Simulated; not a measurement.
**AlSn: normal modes**

This session takes AlSn and sets out to relax the cell and compute the harmonic modes.

Computed with an electronic-structure code (DFT PBEsol, scalar-relativistic, plane waves, PAW, unless a step's input says otherwise).

1 further run of the same task is left out (it didn't finish).

## Step 1: The system as given

The structure is hexagonal, space group P-6m2 (No. 187). Conventional cell: a = 4.198 Å, b = 4.198 Å, c = 3.307 Å, α = 90.00°, β = 90.00°, γ = 120.00°. Around Al (site symmetry -6m2) lie 6 Sn at 2.93 Å and 2 Al at 3.31 Å. Sn (site symmetry -6m2) is surrounded by 6 Al at 2.93 Å and 2 Sn at 3.31 Å.

As a file:

```cif
data_structure
_symmetry_space_group_name_H-M 'P 1'
_symmetry_Int_Tables_number 1
_cell_length_a 4.1981
_cell_length_b 4.1981
_cell_length_c 3.3068
_cell_angle_alpha 90.000
_cell_angle_beta 90.000
_cell_angle_gamma 120.000
_cell_volume 50.47
loop_
_atom_site_label
_atom_site_type_symbol
_atom_site_fract_x
_atom_site_fract_y
_atom_site_fract_z
_atom_site_occupancy
Al1 Al 0.00000 0.00000 0.00000 1
Sn1 Sn 0.33333 0.66667 0.50000 1
```

Source of the structure: the Materials Project (structure only).

## Step 2: A first look at the start

Contents of input.yaml:

```yaml
crystal:
  lattice:
    - [4.1981056157, 0.0, 0.0]
    - [-2.0990528078, 3.6356661109, 0.0]
    - [0.0, 0.0, 3.306847]
  atoms:
    - { symbol: Al, position: [0.0, 0.0, 0.0] }
    - { symbol: Sn, position: [0.33333333, 0.66666667, 0.5] }
basis:
  ecutwfc: 420
kpoints:
  mp_grid: { grid: [6, 6, 6] }
hamiltonian:
  xc: pbesol
scf:
  occupations: { method: gaussian, width: 0.1 }
output:
  forces: true
  stress: true
  eigenvalues: true
```

What it wrote, shortened:

```text
[...]
Pseudopotentials: kind: paw
Pseudopotential: Al, paw, valence charge 3, recommended cutoff 420 eV (normal), Al.paw
Pseudopotential: Sn, paw, valence charge 14, recommended cutoff 420 eV (normal), Sn.paw
Functional definition: PBEsol
[...]
Crystal: 2 atoms, lattice volume = 50.472 Å³
Basis set: ecut = 420 eV, 953 PW (Γ), exchange–correlation on 60×60×48 points (8 copies of the dense FFT grid, shifted against one another)
Bands: 13, of which v1, the nominal top of the filled ones, is band 9 counted from 1 (8 counted from 0)
Symmetry: 12 space group operations
Space group: P-6m2 (ITA 187), of the structure as read, at distance tolerance 3.7e-5 Å
k-points: 28 of 216 (time reversal used)
[...]
SCF iter   1: F=—  HF=-6473.870495 eV  |F-HF|=—  |Δ(HF+E_count)|=         —  Δρ=2.17e-3  dr2=3.22e-3  ethr=1.77e-3  ⟨swp⟩=5.6  Hψ=2247  notcnv=0
[...]
SCF iter   6: F=-6473.868505 eV  HF=-6473.868505 eV  |F-HF|=2.85e-8  |Δ(HF+E_count)|=   2.49e-7  Δρ=7.97e-6  dr2=2.46e-8  ethr=5.88e-10  ⟨swp⟩=7.0  Hψ=1808  notcnv=0
[...]
SCF converged after 6 iterations
Free energy (F): -6473.868505 eV
[...]
E sigma→0 (E₀):  -6473.865773 eV
Entropy (-TS):   -0.005465 eV (-2.732 meV/atom)
Fermi energy:    7.875111 eV
[...]
--- Forces (eV/Å), atoms counted from 1 ---
  atom   1  Al    -0.00000000    -0.00000000     0.00000000
  atom   2  Sn     0.00000000     0.00000000     0.00000000
[...]
--- Stress (GPa, compression-positive) ---
       -0.711618      -0.000000       0.000000
       -0.000000      -0.711618       0.000000
        0.000000       0.000000      -5.978950
  P = ⅓ Tr σ = -2.4674 GPa (-24.674 kbar)
--- Band table (eV; the first three rows and the last of 28) ---
  k-point 0: bands = ["-13.5605", "-13.4228", "-13.4228", "-13.4124", "-13.4124", "-2.6957", "7.5509", "7.5509", "8.4414", "10.3551", "10.9004", "10.9004", "12.9209"]
[...]
```

Run time: 1.2 s. Hardware: 1 thread of an x86-64 CPU, shared host; peak memory 0.38 GiB.

The probe gives pressure -2.5 GPa, largest force 0.00 eV/Å, gap on this mesh none (metal). The gap decides the next run's mesh: 12×12×12 points.

## Step 3: Relaxing cell and atoms

Edit input.yaml of step 2 so:

```diff
@@ -11,3 +11,3 @@
 kpoints:
-  mp_grid: { grid: [6, 6, 6] }
+  mp_grid: { grid: [12, 12, 12] }
 hamiltonian:
@@ -20 +20,6 @@
   eigenvalues: true
+relax:
+  adjacent_minimum: "off"
+  f_tol: 0.005
+  max_steps: 80
+  cell: { stress_tol: 0.05 }
```

What it wrote:

```text
Engine: dft, x86_64-unknown-linux-gnu
Pseudopotentials: kind: paw
Pseudopotential: Al, paw, valence charge 3, recommended cutoff 420 eV (normal), Al.paw
Pseudopotential: Sn, paw, valence charge 14, recommended cutoff 420 eV (normal), Sn.paw
Functional definition: PBEsol
  exchange = pbesol_x
  correlation = pbesol_c
Crystal: 2 atoms, lattice volume = 50.472 Å³
Basis set: ecut = 420 eV, 953 PW (Γ), exchange–correlation on 60×60×48 points (8 copies of the dense FFT grid, shifted against one another)
Bands: 13, of which v1, the nominal top of the filled ones, is band 9 counted from 1 (8 counted from 0)
Symmetry: 12 space group operations
Space group: P-6m2 (ITA 187), of the structure as read, at distance tolerance 3.7e-5 Å
k-points: 133 of 1728 (time reversal used)
Non-local potential: Al, projectors of the file, l = 0: 2, l = 1: 2, l = 2: 1
Non-local potential: Sn, projectors of the file, l = 0: 2, l = 1: 2, l = 2: 2, l = 3: 2
PAW form: soft (Blöchl's): semilocal exchange-correlation on the pseudo side does not see the compensation charge
PAW frozen core: Al, regenerated for the run's functional, and the local potential with it (the file was generated under x = pbe(κ = 0.804, μ = 0.2195149727645171), c = pbe(β = 0.06672455060314922))
PAW frozen core: Sn, regenerated for the run's functional, and the local potential with it (the file was generated under x = pbe(κ = 0.804, μ = 0.2195149727645171), c = pbe(β = 0.06672455060314922))
PAW one-centre angular grid: Al, 110 points (default); XC on 64 Gauss nodes
PAW one-centre angular grid: Sn, 590 points (default); XC on 64 Gauss nodes
Initial density: superposition of atomic densities (neutral atoms: chi_scale 0, normalization atom), corrected by the library's trained network
Initial wavefunctions: pseudopotential atomic-orbital guess
Functional: x = pbesol(κ = 0.804, μ = 0.12345679012345678), c = pbesol(β = 0.046)
SCF iter   1: F=—  HF=-6473.930250 eV  |F-HF|=—  |Δ(HF+E_count)|=         —  Δρ=2.38e-3  dr2=3.07e-3  ethr=1.77e-3  ⟨swp⟩=5.7  Hψ=10719  notcnv=0
preconditioner: auto → none  [metal: Δε(μ)=0.028 eV  Ē_g=18.237 eV  σ=0.100 eV  W_gap=0.15  n_scr=8 (ndim 8)  ℏωp=21.6 eV  f_vac=0.000  D(μ)=1.01/eV (n_scr^D=8)  sad-step TF]
SCF iter   2: F=—  HF=-6473.928856 eV  |F-HF|=—  |Δ(HF+E_count)|=   1.39e-3  Δρ=1.49e-3  dr2=1.20e-3  ethr=1.81e-5  ⟨swp⟩=1.2  Hψ=2830  notcnv=0
SCF iter   3: F=—  HF=-6473.928627 eV  |F-HF|=—  |Δ(HF+E_count)|=   2.29e-4  Δρ=7.08e-4  dr2=1.94e-4  ethr=7.04e-6  ⟨swp⟩=2.0  Hψ=2775  notcnv=0
SCF iter   4: F=—  HF=-6473.928520 eV  |F-HF|=—  |Δ(HF+E_count)|=   1.06e-4  Δρ=2.98e-4  dr2=2.51e-5  ethr=1.14e-6  ⟨swp⟩=2.3  Hψ=2529  notcnv=0
SCF iter   5: F=—  HF=-6473.928514 eV  |F-HF|=—  |Δ(HF+E_count)|=   6.12e-6  Δρ=1.32e-4  dr2=6.29e-6  ethr=1.48e-7  ⟨swp⟩=2.0  Hψ=2779  notcnv=0
SCF iter   6: F=—  HF=-6473.928511 eV  |F-HF|=—  |Δ(HF+E_count)|=   3.50e-6  Δρ=4.41e-5  dr2=7.52e-7  ethr=3.70e-8  ⟨swp⟩=2.0  Hψ=2327  notcnv=0
SCF iter   7: F=-6473.928510 eV  HF=-6473.928510 eV  |F-HF|=3.22e-8  |Δ(HF+E_count)|=   4.36e-7  Δρ=9.02e-6  dr2=2.54e-8  ethr=5.88e-10  ⟨swp⟩=5.3  Hψ=7761  notcnv=0
SCF 1 converged in 7 iterations: F = -6473.928510 eV  dr2 = 2.54e-8
relax step   1: F+E_penalty+E_count = -6473.92851041 eV  Δ(F+E_penalty+E_count) = +0.000e0 eV  max|allowed force component| = 2.776e-17 eV/Å  Δτ_max = 0.0000 Å  P = -1.982 GPa  Ω = 50.472 Å³  (7 SCF iters, dr2 threshold 1.00e-7 eV, accepted)
Crystal: 2 atoms, lattice volume = 47.923 Å³
Basis set: ecut = 420 eV, 935 PW (Γ), exchange–correlation on 60×60×48 points (8 copies of the dense FFT grid, shifted against one another)
Initial density: handed on by an earlier stage of this run
Initial wavefunctions: those handed on with the density
iter 1 solved again at ethr=8.45e-6 eV; its pass at ethr=3.10e-3 eV (dr2=1.44e-3 eV) is discarded
SCF iter   1: F=—  HF=-6473.942237 eV  |F-HF|=—  |Δ(HF+E_count)|=         —  Δρ=1.63e-3  dr2=1.46e-3  ethr=8.45e-6  ⟨swp⟩=2.0  Hψ=12717  notcnv=0
preconditioner: auto → none  [metal: Δε(μ)=0.007 eV  Ē_g=18.445 eV  σ=0.100 eV  W_gap=0.04  n_scr=8 (ndim 8)  ℏωp=22.1 eV  f_vac=0.000  D(μ)=1.09/eV (n_scr^D=8)]
SCF iter   2: F=—  HF=-6473.941854 eV  |F-HF|=—  |Δ(HF+E_count)|=   3.83e-4  Δρ=7.83e-4  dr2=2.69e-4  ethr=8.45e-6  ⟨swp⟩=1.0  Hψ=1749  notcnv=0
SCF iter   3: F=—  HF=-6473.941803 eV  |F-HF|=—  |Δ(HF+E_count)|=   5.10e-5  Δρ=1.36e-4  dr2=1.40e-5  ethr=1.58e-6  ⟨swp⟩=1.5  Hψ=1947  notcnv=0
SCF iter   4: F=—  HF=-6473.941800 eV  |F-HF|=—  |Δ(HF+E_count)|=   2.49e-6  Δρ=3.75e-5  dr2=5.08e-7  ethr=8.21e-8  ⟨swp⟩=2.2  Hψ=2837  notcnv=0
SCF iter   5: F=-6473.941800 eV  HF=-6473.941800 eV  |F-HF|=7.76e-9  |Δ(HF+E_count)|=   7.14e-8  Δρ=4.11e-6  dr2=8.78e-9  ethr=1.18e-9  ⟨swp⟩=6.2  Hψ=8119  notcnv=0
SCF 2 converged in 5 iterations: F = -6473.941800 eV  dr2 = 8.78e-9
relax step   2: F+E_penalty+E_count = -6473.94180008 eV  Δ(F+E_penalty+E_count) = -1.329e-2 eV  max|allowed force component| = 3.701e-17 eV/Å  Δτ_max = 0.0000 Å  P = +0.809 GPa  Ω = 47.923 Å³  energy of the carried Pulay correction = +5.388e-4 eV  (5 SCF iters, dr2 threshold 2.00e-7 eV, accepted)
Crystal: 2 atoms, lattice volume = 48.615 Å³
iter 1 solved again at ethr=3.47e-7 eV; its pass at ethr=3.10e-3 eV (dr2=5.90e-5 eV) is discarded
SCF iter   1: F=—  HF=-6473.944182 eV  |F-HF|=—  |Δ(HF+E_count)|=         —  Δρ=3.17e-4  dr2=5.49e-5  ethr=3.47e-7  ⟨swp⟩=2.1  Hψ=13082  notcnv=0
preconditioner: auto → none  [metal: Δε(μ)=0.010 eV  Ē_g=18.419 eV  σ=0.100 eV  W_gap=0.06  n_scr=8 (ndim 8)  ℏωp=22.0 eV  f_vac=0.000  D(μ)=1.09/eV (n_scr^D=8)]
SCF iter   2: F=—  HF=-6473.944165 eV  |F-HF|=—  |Δ(HF+E_count)|=   1.74e-5  Δρ=1.44e-4  dr2=7.30e-6  ethr=3.23e-7  ⟨swp⟩=2.8  Hψ=2828  notcnv=0
SCF iter   3: F=—  HF=-6473.944163 eV  |F-HF|=—  |Δ(HF+E_count)|=   1.71e-6  Δρ=4.49e-5  dr2=9.04e-7  ethr=4.29e-8  ⟨swp⟩=2.1  Hψ=2687  notcnv=0
SCF iter   4: F=-6473.944163 eV  HF=-6473.944163 eV  |F-HF|=2.82e-9  |Δ(HF+E_count)|=   2.13e-7  Δρ=5.14e-6  dr2=1.04e-8  ethr=1.18e-9  ⟨swp⟩=6.3  Hψ=8367  notcnv=0
SCF 3 converged in 4 iterations: F = -6473.944163 eV  dr2 = 1.04e-8
relax step   3: F+E_penalty+E_count = -6473.94416315 eV  Δ(F+E_penalty+E_count) = -2.363e-3 eV  max|allowed force component| = 7.401e-17 eV/Å  Δτ_max = 0.0000 Å  P = +0.023 GPa  Ω = 48.615 Å³  energy of the carried Pulay correction = +3.993e-4 eV  (4 SCF iters, dr2 threshold 2.00e-7 eV, accepted)
Crystal: 2 atoms, lattice volume = 48.727 Å³
iter 1 solved again at ethr=2.44e-7 eV; its pass at ethr=3.10e-3 eV (dr2=4.14e-5 eV) is discarded
SCF iter   1: F=—  HF=-6473.944742 eV  |F-HF|=—  |Δ(HF+E_count)|=         —  Δρ=2.76e-4  dr2=3.84e-5  ethr=2.44e-7  ⟨swp⟩=2.9  Hψ=12728  notcnv=0
preconditioner: auto → none  [metal: Δε(μ)=0.033 eV  Ē_g=18.408 eV  σ=0.100 eV  W_gap=0.18  n_scr=8 (ndim 8)  ℏωp=21.9 eV  f_vac=0.000  D(μ)=1.00/eV (n_scr^D=6)]
SCF iter   2: F=—  HF=-6473.944734 eV  |F-HF|=—  |Δ(HF+E_count)|=   8.37e-6  Δρ=1.22e-4  dr2=5.47e-6  ethr=2.26e-7  ⟨swp⟩=1.4  Hψ=1863  notcnv=0
SCF iter   3: F=—  HF=-6473.944734 eV  |F-HF|=—  |Δ(HF+E_count)|=   1.45e-7  Δρ=2.69e-5  dr2=2.87e-7  ethr=3.22e-8  ⟨swp⟩=2.1  Hψ=2602  notcnv=0
SCF iter   4: F=-6473.944734 eV  HF=-6473.944734 eV  |F-HF|=7.40e-9  |Δ(HF+E_count)|=   3.15e-8  Δρ=6.44e-6  dr2=1.90e-8  ethr=9.63e-10  ⟨swp⟩=6.0  Hψ=7994  notcnv=0
SCF 4 converged in 4 iterations: F = -6473.944734 eV  dr2 = 1.90e-8
relax step   4: F+E_penalty+E_count = -6473.94473356 eV  Δ(F+E_penalty+E_count) = -5.704e-4 eV  max|allowed force component| = 3.701e-17 eV/Å  Δτ_max = 0.0000 Å  P = -0.048 GPa  Ω = 48.727 Å³  energy of the carried Pulay correction = +3.839e-4 eV  (4 SCF iters, dr2 threshold 1.64e-7 eV, accepted)
Crystal: 2 atoms, lattice volume = 48.707 Å³
iter 1 solved again at ethr=6.60e-8 eV; its pass at ethr=3.10e-3 eV (dr2=1.12e-5 eV) is discarded
SCF iter   1: F=—  HF=-6473.944782 eV  |F-HF|=—  |Δ(HF+E_count)|=         —  Δρ=1.19e-4  dr2=7.94e-6  ethr=6.60e-8  ⟨swp⟩=2.3  Hψ=11783  notcnv=0
preconditioner: auto → none  [metal: Δε(μ)=0.023 eV  Ē_g=18.409 eV  σ=0.100 eV  W_gap=0.13  n_scr=8 (ndim 8)  ℏωp=21.9 eV  f_vac=0.000  D(μ)=0.96/eV (n_scr^D=6)]
SCF iter   2: F=—  HF=-6473.944779 eV  |F-HF|=—  |Δ(HF+E_count)|=   3.28e-6  Δρ=5.33e-5  dr2=1.20e-6  ethr=4.67e-8  ⟨swp⟩=1.0  Hψ=1729  notcnv=0
SCF iter   3: F=-6473.944779 eV  HF=-6473.944779 eV  |F-HF|=4.46e-9  |Δ(HF+E_count)|=   1.27e-7  Δρ=9.01e-6  dr2=2.31e-8  ethr=3.08e-10  ⟨swp⟩=4.6  Hψ=8133  notcnv=0
SCF 5 converged in 3 iterations: F = -6473.944779 eV  dr2 = 2.31e-8
relax step   5: F+E_penalty+E_count = -6473.94477875 eV  Δ(F+E_penalty+E_count) = -4.518e-5 eV  max|allowed force component| = 2.776e-17 eV/Å  Δτ_max = 0.0000 Å  P = +0.008 GPa  Ω = 48.707 Å³  energy of the carried Pulay correction = +3.913e-4 eV  (3 SCF iters, dr2 threshold 5.23e-8 eV, accepted)
Crystal: 2 atoms, lattice volume = 48.705 Å³
iter 1 solved again at ethr=4.05e-9 eV; its pass at ethr=3.10e-3 eV (dr2=6.88e-7 eV) is discarded
SCF iter   1: F=—  HF=-6473.944787 eV  |F-HF|=—  |Δ(HF+E_count)|=         —  Δρ=2.60e-5  dr2=4.68e-7  ethr=4.05e-9  ⟨swp⟩=2.6  Hψ=11982  notcnv=0
preconditioner: auto → none  [metal: Δε(μ)=0.027 eV  Ē_g=18.408 eV  σ=0.100 eV  W_gap=0.15  n_scr=8 (ndim 8)  ℏωp=21.9 eV  f_vac=0.000  D(μ)=0.97/eV (n_scr^D=6)]
SCF iter   2: F=—  HF=-6473.944786 eV  |F-HF|=—  |Δ(HF+E_count)|=   1.51e-6  Δρ=1.06e-5  dr2=5.60e-8  ethr=2.75e-9  ⟨swp⟩=1.4  Hψ=1862  notcnv=0
SCF iter   3: F=-6473.944786 eV  HF=-6473.944786 eV  |F-HF|=1.17e-10  |Δ(HF+E_count)|=   1.18e-8  Δρ=1.90e-6  dr2=1.09e-9  ethr=3.81e-11  ⟨swp⟩=3.7  Hψ=7056  notcnv=0
SCF 6 converged in 3 iterations: F = -6473.944786 eV  dr2 = 1.09e-9
relax step   6: F+E_penalty+E_count = -6473.94478562 eV  Δ(F+E_penalty+E_count) = -6.867e-6 eV  max|allowed force component| = 8.327e-17 eV/Å  Δτ_max = 0.0000 Å  P = -0.000 GPa  Ω = 48.705 Å³  energy of the carried Pulay correction = +3.908e-4 eV  (3 SCF iters, dr2 threshold 6.47e-9 eV, accepted)
Initial wavefunctions: pseudopotential atomic-orbital guess (no wavefunctions were taken with the density)
iter 1 solved again at ethr=3.79e-7 eV; its pass at ethr=3.10e-3 eV (dr2=6.44e-5 eV) is discarded
SCF iter   1: F=—  HF=-6473.944465 eV  |F-HF|=—  |Δ(HF+E_count)|=         —  Δρ=3.66e-5  dr2=9.18e-8  ethr=3.79e-7  ⟨swp⟩=2.5  Hψ=14842  notcnv=0
SCF iter   2: F=—  HF=-6473.944465 eV  |F-HF|=—  |Δ(HF+E_count)|=   7.37e-7  Δρ=1.78e-5  dr2=2.54e-8  ethr=5.40e-10  ⟨swp⟩=2.2  Hψ=2894  notcnv=0
SCF iter   3: F=—  HF=-6473.944465 eV  |F-HF|=—  |Δ(HF+E_count)|=   4.51e-8  Δρ=4.26e-6  dr2=5.02e-9  ethr=1.50e-10  ⟨swp⟩=2.0  Hψ=2187  notcnv=0
SCF iter   4: F=—  HF=-6473.944465 eV  |F-HF|=—  |Δ(HF+E_count)|=  7.36e-10  Δρ=8.22e-7  dr2=1.28e-10  ethr=2.95e-11  ⟨swp⟩=2.4  Hψ=2813  notcnv=0
SCF iter   5: F=-6473.944465 eV  HF=-6473.944465 eV  |F-HF|=0.00e0  |Δ(HF+E_count)|=  8.64e-11  Δρ=1.17e-7  dr2=5.16e-12  ethr=1.00e-12  ⟨swp⟩=6.3  Hψ=7192  notcnv=0
SCF 7 converged in 5 iterations: F = -6473.944465 eV  dr2 = 5.16e-12
relax step   7: F+E_penalty+E_count = -6473.94446456 eV  Δ(F+E_penalty+E_count) = +3.211e-4 eV  max|allowed force component| = 5.551e-17 eV/Å  Δτ_max = 0.0000 Å  P = -0.007 GPa  Ω = 48.705 Å³  stress off target by 1.40e-2 GPa  SCF on the basis re-selected at this cell (its energy is not comparable with the rows above)  (5 SCF iters)
basis re-selected at this cell: Δ(F+E_penalty+E_count) = +3.211e-4 eV, ΔP = -0.006 GPa vs the last step (what re-selecting the basis moved, of the pressure what is left beyond the Pulay correction that the steps carried, after the strain that the cell walked since its last selection, with what the two solves' SCF thresholds leave and, on support functions, any second-order correction that the steps lacked; it is no measure of the basis error at this ecutwfc). This SCF's stress stands 1.40e-2 GPa from its target on what of the cell is left free (relax.cell.stress_tol is 5.00e-2 GPa) and its largest allowed force component is 5.55e-17 eV/Å (relax.f_tol is 5.00e-3 eV/Å): within both
SCF converged after 5 iterations
Free energy (F): -6473.944465 eV
Harris-Foulkes:  -6473.944465 eV  (|F-HF|=0.00e0)
Internal energy: -6473.939597 eV  (E = F + TS)
E sigma→0 (E₀):  -6473.942031 eV
Entropy (-TS):   -0.004867 eV (-2.434 meV/atom)
Fermi energy:    8.267940 eV
--- Per-component energies (eV) ---
  E_band       = -103.351591
  E_kinetic    = 208.955780
  E_local      = -1130.190356  (includes V_loc(G=0)·N_el)
  E_nonlocal   = -19.770501
  E_hartree    = 660.893330
  E_xc         = -417.961840
  E_vxc        = -125.246584  (∫ρ·V_xc dr)
  E_paw        = -4520.089362  (= ΣΔE_a)
  E_vpaw       = -358.886661  (= ΣTr[D̂ρ^β])
  E_aug_tail   = -0.000003  (compensation charges beyond the density's cutoff)
  E_ewald      = -1256.080624
  E_core_change = 0.303979  (= ΣΔE_core)
  E_smearing   = -0.004867  (= −TS)
  E_closure    = 0.000000  (closes the sum)
  Σ components = -6473.944465   (vs F -6473.944465, Δ=0.00e0)
--- Forces (eV/Å), atoms counted from 1 ---
  atom   1  Al    -0.00000000     0.00000000     0.00000000
  atom   2  Sn     0.00000000    -0.00000000    -0.00000000
  max |Σ_I F_I| component: 3.70e-17 eV/Å
--- Stress (GPa, compression-positive) ---
       -0.002854      -0.000000       0.000000
       -0.000000      -0.002854       0.000000
        0.000000       0.000000      -0.013973
  P = ⅓ Tr σ = -0.0066 GPa (-0.066 kbar)
--- Band table (eV; the first three rows and the last of 133) ---
  k-point 0: bands = ["-13.1616", "-12.9926", "-12.9926", "-12.9783", "-12.9783", "-2.5361", "7.7188", "7.7188", "8.7223", "11.1472", "11.1472", "11.4573", "13.6237"]
  k-point 1: bands = ["-13.1453", "-12.9919", "-12.9919", "-12.9844", "-12.9844", "-2.4314", "7.8303", "7.8303", "8.7807", "10.1792", "11.2327", "11.2327", "13.9862"]
  k-point 2: bands = ["-13.1008", "-13.0014", "-13.0014", "-12.9895", "-12.9895", "-2.1168", "8.0346", "8.1606", "8.1606", "9.2146", "11.4841", "11.4841", "14.2965"]
  k-point 132: bands = ["-13.0804", "-13.0773", "-12.9737", "-12.9686", "-12.9030", "2.9203", "4.3776", "5.0126", "5.7390", "7.3365", "8.4194", "15.8375", "16.2875"]
--- Relaxed structure (6 steps of the walk, 6 accepted, 1 SCFs on fresh bases) ---
  F+E_penalty+E_count = -6473.94446456 eV   max|allowed force component| = 5.551e-17 eV/Å   (the final SCF, on the basis selected at the relaxed cell)
  cell:  # Å, volume = 48.7048 Å³
    - [4.195424204421829, -2.8849035288027176e-11, 0.0]
    - [-2.09771210218593, 3.6333439406958457, 0.0]
    - [0.0, 0.0, 3.1951378909912855]
  atoms:
    - { symbol: Al, position: [-1.850371700815422e-17, -9.251858607474687e-18, 0.0] }
    - { symbol: Sn, position: [0.33333333333333326, 0.6666666666666666, 0.5] }
```

It took 37 s on 1 thread of an x86-64 CPU, shared host; peak memory 0.49 GiB.

Relaxation path:

```
step  energy from step 1 (eV/cell)  largest force component (eV/Å)  pressure (GPa)  volume (Å³)
   1                        0.0000                          0.0000           -1.98        50.47
   2                       -0.0133                          0.0000            0.81        47.92
   3                       -0.0157                          0.0000            0.02        48.62
   4                       -0.0162                          0.0000           -0.05        48.73
   5                       -0.0163                          0.0000            0.01        48.71
   6                       -0.0163                          0.0000            0.00        48.70
   7                       -0.0160                          0.0000           -0.01        48.70
```

Step 1 is the start. Step 7 repeats the geometry before it on a plane-wave basis chosen anew for that cell, so its energy need not be comparable with the rows above.

|  | before | after | change |
| --- | --- | --- | --- |
| a (Å) | 4.198 | 4.195 | -0.1 % |
| b (Å) | 4.198 | 4.195 | -0.1 % |
| c (Å) | 3.307 | 3.195 | -3.4 % |
| volume (Å³/atom) | 25.24 | 24.35 | -3.5 % |
| shortest distance (Å) | 2.934 | 2.902 | -1.1 % |
| space group (0.01 Å) | P-6m2 | P-6m2 | same |

Forces and stress were held to the start's 12 operations: a distortion of lower symmetry was not tested.

## Step 4: The reference: the undisturbed cell on the scan's mesh

Contents of input.yaml:

```yaml
crystal:
  lattice:
    - [0.0, 0.0, 3.195137891]
    - [4.1954242044, 0.0, 0.0]
    - [0.0, 7.2666878814, 0.0]
  atoms:
    - { symbol: Al, position: [0.0, 0.5, 0.5] }
    - { symbol: Al, position: [0.0, 0.0, 0.0] }
    - { symbol: Sn, position: [0.5, 1.0, 0.3333333333] }
    - { symbol: Sn, position: [0.5, 0.5, 0.8333333333] }
basis:
  ecutwfc: 420
kpoints:
  mp_grid: { grid: [18, 14, 8] }
hamiltonian:
  xc: pbesol
scf:
  occupations: { method: gaussian, width: 0.15 }
output:
  forces: true
  stress: true
  eigenvalues: true
```

What it wrote, shortened:

```text
[...]
Pseudopotentials: kind: paw
Pseudopotential: Al, paw, valence charge 3, recommended cutoff 420 eV (normal), Al.paw
Pseudopotential: Sn, paw, valence charge 14, recommended cutoff 420 eV (normal), Sn.paw
Functional definition: PBEsol
[...]
Crystal: 4 atoms, lattice volume = 97.410 Å³
Basis set: ecut = 420 eV, 1901 PW (Γ), exchange–correlation on 48×60×100 points (8 copies of the dense FFT grid, shifted against one another)
Bands: 21, of which v1, the nominal top of the filled ones, is band 17 counted from 1 (16 counted from 0)
Symmetry: 8 space group operations
Space group: P-6m2 (ITA 187), of the structure as read, at distance tolerance 4.6e-5 Å
k-points: 400 of 2016 (time reversal used)
[...]
SCF iter   1: F=—  HF=-12947.919645 eV  |F-HF|=—  |Δ(HF+E_count)|=         —  Δρ=2.13e-3  dr2=5.23e-3  ethr=1.77e-3  ⟨swp⟩=6.5  Hψ=43750  notcnv=0
[...]
SCF iter   7: F=-12947.915606 eV  HF=-12947.915606 eV  |F-HF|=3.98e-8  |Δ(HF+E_count)|=   3.40e-7  Δρ=6.98e-6  dr2=3.73e-8  ethr=2.94e-10  ⟨swp⟩=5.3  Hψ=38543  notcnv=0
[...]
SCF converged after 7 iterations
Free energy (F): -12947.915606 eV
[...]
E sigma→0 (E₀):  -12947.907050 eV
Entropy (-TS):   -0.017111 eV (-4.278 meV/atom)
Fermi energy:    8.237437 eV
[...]
--- Forces (eV/Å), atoms counted from 1 ---
  atom   1  Al     0.00000000     0.00617788     0.00000000
  atom   2  Al     0.00000000     0.00617788     0.00000000
  atom   3  Sn     0.00000000    -0.00617536     0.00000000
  atom   4  Sn     0.00000000    -0.00617536     0.00000000
[...]
--- Stress (GPa, compression-positive) ---
        0.002547       0.000000       0.000000
        0.000000       0.018397       0.000000
        0.000000       0.000000      -0.274937
  P = ⅓ Tr σ = -0.0847 GPa (-0.847 kbar)
--- Band table (eV; the first three rows and the last of 400) ---
[... band rows left out ...]
[...]
```

Wall time 43 s (1 thread of an x86-64 CPU, shared host); peak memory 0.92 GiB.

The cell is repeated 2 times, 4 atoms in all. The reference gives a free energy of -12947.9156 eV, pressure -0.08 GPa, largest force 0.006 eV/Å and gap on the mesh none (metal).

(Part 1 of 2 ends here.)
